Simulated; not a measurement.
**GeNH₂ (quartet): one geometry, many settings at distance Ge1–N2 = 6.500 Å**

Aim: run GeNH₂ (quartet) at one geometry under a spread of methods and options, and see what each costs and gives.

Program: an electronic-structure code, Gaussian basis. Level of theory: the settings change from run to run. These are calculated values, not measurements.

26 further runs of the same task are left out: 20 that didn't finish, 6 set aside as unsound or not needed.

**1. What is computed**

The geometry derives from a PBE0/def2-TZVP stationary point (not a proven minimum). One bond is set to the value named and the two fragments are kept rigid. No spin-orbit coupling is included. The filled d shell of Ge may be among the frozen orbitals whatever the setting's name suggests; the logs give the count.

4 atoms, charge 0, spin multiplicity 4.

Atoms are counted from 1 here; the program's logs count them from 0.

Bond lengths: Ge1–H3 1.555 Å, Ge1–H4 1.555 Å. Angles: H3–Ge1–H4 108.1°.

**2. HF/cc-pVDZ**

Input file in.yaml:

```yaml
crystal:
  periodic: [false, false, false]
  atoms:
    - {symbol: Ge, position_ang: [-0.477914, 0.000000, 1.382900]}
    - {symbol: N, position_ang: [-0.120241, 0.000000, -5.107252]}
    - {symbol: H, position_ang: [0.299078, -1.258240, 1.862176]}
    - {symbol: H, position_ang: [0.299077, 1.258240, 1.862177]}
basis:
  gaussian: {orbitals: cc-pVDZ}
magnetization: {spin_polarized: false, initial_magnetization: 3}
hamiltonian: {xc: hf}
output: {forces: true, orbitals: {seedname: orbitals}}
```

Launch:

```bash
$ dft run in.yaml --threads 1 --pin off --events-out ev --progress --plain --max-ram 2393MiB
```

What it wrote:

```text
Functional definition: HF
  name "HF"
  cite "Fock, Z. Phys. 61, 126 (1930) doi:10.1007/BF01340294"
  parent pbe
  exchange = exact_x
  correlation = 0
549 factors; integrals over basis functions are off by at most 1.1e-3 eV
mean field evaluation 1: about -57971.9307 eV, gradient 2.1e1 eV
mean field evaluation 2: about -57971.9356 eV, gradient 2.1e1 eV
mean field evaluation 4: about -57972.2343 eV, gradient 2.2e1 eV
mean field evaluation 8: about -57972.2346 eV, gradient 2.2e1 eV
mean field evaluation 16: about -57982.7279 eV, gradient 2.3e-4 eV
mean field evaluation 32: about -57973.1865 eV, gradient 1.2e1 eV
mean field evaluation 64: about -57978.5365 eV, gradient 9.7e-1 eV
mean field -57982.72795193 eV, -2130.8259501287 hartree, gradient 5.9e-6 eV, S^2 3.750000; 0 other end points of the search recorded, 0 dependent functions left out
the calculation of the forces begins
reference -57982.72795193 eV, -2130.8259501287 hartree; 22, 19 occupied and 29, 32 virtual orbitals, 549 factors
Total energy: -57982.72795193 eV, -2130.8259501287 hartree
Atom 0 at    -0.477914     0.000000     1.382900 Å, force    -1.442575    -0.000000    -0.889887 eV/Å
Atom 1 at    -0.120241     0.000000    -5.107252 Å, force    -0.000003    -0.000000     0.000056 eV/Å
Atom 2 at     0.299078    -1.258240     1.862176 Å, force     0.721289     0.120744     0.444915 eV/Å
Atom 3 at     0.299077     1.258240     1.862177 Å, force     0.721289    -0.120744     0.444915 eV/Å
Dipole moment:     0.108045     0.000000     0.066815 e Å
```

Wall time 1.2 s (1 thread of Arm Neoverse V1, shared host).

**3. CCSD on ROHF/cc-pVDZ**

Changes to in.yaml since step 2:

```diff
@@ -10,3 +10,4 @@
 magnetization: {spin_polarized: false, initial_magnetization: 3}
-hamiltonian: {xc: hf}
-output: {forces: true, orbitals: {seedname: orbitals}}
+correlation: {method: ccsd, electrons: outside_noble_gas, diis_vectors: 1}
+scf: {lower_state_search: full}
+output: {forces: true}
```

The command is unchanged.

What it wrote, cut to the lines that bear on the results:

```text
Functional definition: HF
  name "HF"
  cite "Fock, Z. Phys. 61, 126 (1930) doi:10.1007/BF01340294"
  parent pbe
[...]
549 factors; integrals over basis functions are off by at most 1.1e-3 eV
[...]
mean field -57982.72795193 eV, -2130.8259501287 hartree, gradient 5.9e-6 eV, S^2 3.750000; 5 other end points of the search recorded, 0 dependent functions left out
[...]
15 core orbitals not correlated: weight in the atoms' cores, before any rotation towards them, 0.999 or more for the frozen orbitals, at most 0.000 for the correlated occupied ones
reference -57982.72795193 eV, -2130.8259501287 hartree; 7, 4 occupied and 29, 32 virtual orbitals, 549 factors
second order -4.19757908 eV of doubles, -0.04691741 eV of singles
cycle   1  -5.09107934 eV  change   -8.5e-1 eV  update   6.7e-2
[...]
cycle  15  -5.40394401 eV  change   -1.4e-6 eV  update   2.0e-6
[...]
Total energy: -57988.13189593 eV, -2131.0245414081 hartree
Atom 0 at    -0.477914     0.000000     1.382900 Å, force    -1.609791    -0.000001    -0.993389 eV/Å
Atom 1 at    -0.120241     0.000000    -5.107252 Å, force    -0.000026    -0.000000     0.000331 eV/Å
Atom 2 at     0.299078    -1.258240     1.862176 Å, force     0.804909    -0.053329     0.496529 eV/Å
Atom 3 at     0.299077     1.258240     1.862177 Å, force     0.804908     0.053329     0.496529 eV/Å
Dipole moment:     0.082072     0.000000     0.050713 e Å
```

Wall time 7.5 s (1 thread of Arm Neoverse V1, shared host).

From the report: correlation -5.4039 eV; T1 0.012; largest double amplitude 0.11.

**4. CCSD(T) on ROHF/def2-mTZVP**

Changes to in.yaml since step 3:

```diff
@@ -8,6 +8,4 @@
 basis:
-  gaussian: {orbitals: cc-pVDZ}
+  gaussian: {orbitals: def2-mTZVP}
 magnetization: {spin_polarized: false, initial_magnetization: 3}
-correlation: {method: ccsd, electrons: outside_noble_gas, diis_vectors: 1}
-scf: {lower_state_search: full}
-output: {forces: true}
+correlation: {method: ccsd_t, electrons: valence}
```

Same command.

What it wrote, cut to the lines that bear on the results:

```text
Functional definition: HF
  name "HF"
  cite "Fock, Z. Phys. 61, 126 (1930) doi:10.1007/BF01340294"
  parent pbe
[...]
565 factors; integrals over basis functions are off by at most 5.2e-4 eV
[...]
mean field -57983.73737353 eV, -2130.8630456885 hartree, gradient 6.1e-6 eV, S^2 3.750000; 2 other end points of the search recorded, 0 dependent functions left out
[...]
determinant -57983.73737353 eV, -2130.8630456885 hartree, with singles and doubles -57992.00362203 eV, -2131.1668247176 hartree
determinant -57979.59992855 eV, -2130.7109973899 hartree, with singles and doubles -57988.11565382 eV, -2131.0239445215 hartree
10 core orbitals not correlated: weight in the atoms' cores, before any rotation towards them, 1.000 or more for the frozen orbitals, at most 0.000 for the correlated occupied ones
reference -57983.73737353 eV, -2130.8630456885 hartree; 12, 9 occupied and 39, 42 virtual orbitals, 565 factors
second order -7.31623025 eV of doubles, -0.05786840 eV of singles
cycle   1  -8.26580541 eV  change    4.4e-4 eV  update   6.2e-4
[...]
cycle   6  -8.26586360 eV  change   -1.0e-5 eV  update   2.6e-6
perturbative correction -0.19358241 eV, -0.0071140222 hartree
Total energy: -57992.19681954 eV, -2131.1739245954 hartree
```

It took 15 s on 1 thread of Arm Neoverse V1, shared host.

From the report: correlation -8.4594 eV; T1 0.013; largest double amplitude 0.10.

**5. CCSDT(Q)/6-31G**

Changes to in.yaml since step 4:

```diff
@@ -8,4 +8,5 @@
 basis:
-  gaussian: {orbitals: def2-mTZVP}
+  gaussian: {orbitals: 6-31G}
 magnetization: {spin_polarized: false, initial_magnetization: 3}
-correlation: {method: ccsd_t, electrons: valence}
+hamiltonian: {xc: {name: PBE0}}
+correlation: {method: ccsdt_q, electrons: outside_noble_gas, diis_vectors: 12}
```

Same command.

What it wrote, cut to the lines that bear on the results:

```text
Functional definition: PBE0
  name "PBE0"
  cite "Adamo & Barone, J. Chem. Phys. 110, 6158 (1999) doi:10.1063/1.478522"
  cite "Perdew, Burke & Ernzerhof, Phys. Rev. Lett. 77, 3865 (1996) doi:10.1103/PhysRevLett.77.3865"
  parent pbe
[...]
721 factors; integrals over basis functions are off by at most 1.9e-7 eV
[...]
mean field -58015.54613298 eV, -2132.0319960374 hartree, gradient 2.9e-6 eV, S^2 3.750000; 0 other end points of the search recorded, 0 dependent functions left out
[...]
15 core orbitals not correlated: weight in the atoms' cores, before any rotation towards them, 0.997 or more for the frozen orbitals, at most 0.001 for the correlated occupied ones
reference -57973.70628644 eV, -2130.4944100371 hartree; 7, 4 occupied and 20, 23 virtual orbitals, 721 factors
second order -2.01036704 eV of doubles, -0.15543085 eV of singles
cycle   1  -2.63508864 eV  change   -4.7e-1 eV  update   5.9e-2
[...]
cycle  12  -2.88860980 eV  change    3.8e-7 eV  update   1.0e-6
perturbative correction -0.00124562 eV, -0.0000457758 hartree
Total energy: -57976.59614186 eV, -2130.6006102649 hartree
```

Run time: 11 s. Hardware: 1 thread of Arm Neoverse V1, shared host.

From the report: correlation -2.8899 eV; T1 0.015; largest double amplitude 0.11. The orbitals are Kohn-Sham ones, so correlation energy and T1 don't compare with those on Hartree-Fock orbitals.

**6. BCCD(T) on UHF/6-31G**

Changes to in.yaml since step 5:

```diff
@@ -9,4 +9,4 @@
   gaussian: {orbitals: 6-31G}
-magnetization: {spin_polarized: false, initial_magnetization: 3}
-hamiltonian: {xc: {name: PBE0}}
-correlation: {method: ccsdt_q, electrons: outside_noble_gas, diis_vectors: 12}
+magnetization: {spin_polarized: true, initial_magnetization: 3}
+correlation: {method: bccd_t, electrons: valence, diis_vectors: 4}
+accuracy: high
```

The command is unchanged.

What it wrote, cut to the lines that bear on the results:

```text
Functional definition: HF
  name "HF"
  cite "Fock, Z. Phys. 61, 126 (1930) doi:10.1007/BF01340294"
  parent pbe
[...]
704 factors; integrals over basis functions are off by at most 1.8e-8 eV
[...]
mean field -57974.05852685 eV, -2130.5073546333 hartree, gradient 8.6e-9 eV, S^2 4.136292; 13 other end points of the search recorded, 0 dependent functions left out
determinant -57974.05852685 eV, -2130.5073546333 hartree, with singles and doubles -57980.50438052 eV, -2130.7442353867 hartree
determinant -57974.05851525 eV, -2130.5073542072 hartree, with singles and doubles -57980.50437588 eV, -2130.7442352161 hartree
determinant -57972.97651011 eV, -2130.4675912517 hartree, with singles and doubles -57979.60124848 eV, -2130.7110458966 hartree
determinant -57972.97648277 eV, -2130.4675902470 hartree, with singles and doubles -57979.60122386 eV, -2130.7110449915 hartree
[...]
determinant -57971.74526437 eV, -2130.4223438052 hartree, with singles and doubles -57978.51434080 eV, -2130.6711027760 hartree
determinant -57974.05852685 eV, -2130.5073546333 hartree, with singles and doubles -57980.54461654 eV, -2130.7457140331 hartree
determinant -57974.05851525 eV, -2130.5073542072 hartree, with singles and doubles -57980.54461566 eV, -2130.7457140008 hartree
10 core orbitals not correlated: weight in the atoms' cores, before any rotation towards them, 1.000 or more for the frozen orbitals, at most 0.000 for the correlated occupied ones
reference -57974.05852685 eV, -2130.5073546333 hartree; 12, 9 occupied and 20, 23 virtual orbitals, 704 factors
second order -6.09306317 eV of doubles, -0.00000000 eV of singles
cycle   1  -6.53764804 eV  change   -5.2e-2 eV  update   2.8e-2
[...]
cycle  36  -6.48401042 eV  change   -1.9e-9 eV  update   1.4e-9
perturbative correction -0.07082040 eV, -0.0026026019 hartree
Total energy: -57980.61335768 eV, -2130.7482402233 hartree
```

Run time: 18 s. Hardware: 1 thread of Arm Neoverse V1, shared host.

From the report: ⟨S²⟩ of the determinant 4.136 (pure quartet: 3.75); correlation -6.5548 eV; largest double amplitude 0.10.

**7. The runs in one table**

Where basis and cores are those of an earlier UCCSDT(Q)/cc-pVDZ run (-57988.2254 eV), and the state is the same kind, the miss against it is given.

```
                            level         correlated  functions  energy (eV)  from UCCSDT(Q) (meV)   time
                       HF/cc-pVDZ                            51  -57982.7280                5497.5  1.2 s
             CCSD on ROHF/cc-pVDZ  outside noble gas         51  -57988.1319                  93.5  7.5 s
       CCSD(T) on ROHF/def2-mTZVP            valence         61  -57992.1968                         15 s
CCSDT(Q)/6-31G (on PBE0 orbitals)  outside noble gas         42  -57976.5961                         11 s
             BCCD(T) on UHF/6-31G            valence         42  -57980.6134                         18 s
```

**8. Summary of results**

```
quantity                       value
    runs                           5
quickest           HF/cc-pVDZ, 1.2 s
 slowest  BCCD(T) on UHF/6-31G, 18 s
```

**Reading.** Total energies in different bases, with other cores or another treatment of relativity can't be set against each other. BCCD(T) on UHF/6-31G took 14 times as long as HF/cc-pVDZ; the jobs differ in more than the method. Hartree-Fock, CASSCF and CASCI lack dynamic correlation by design.
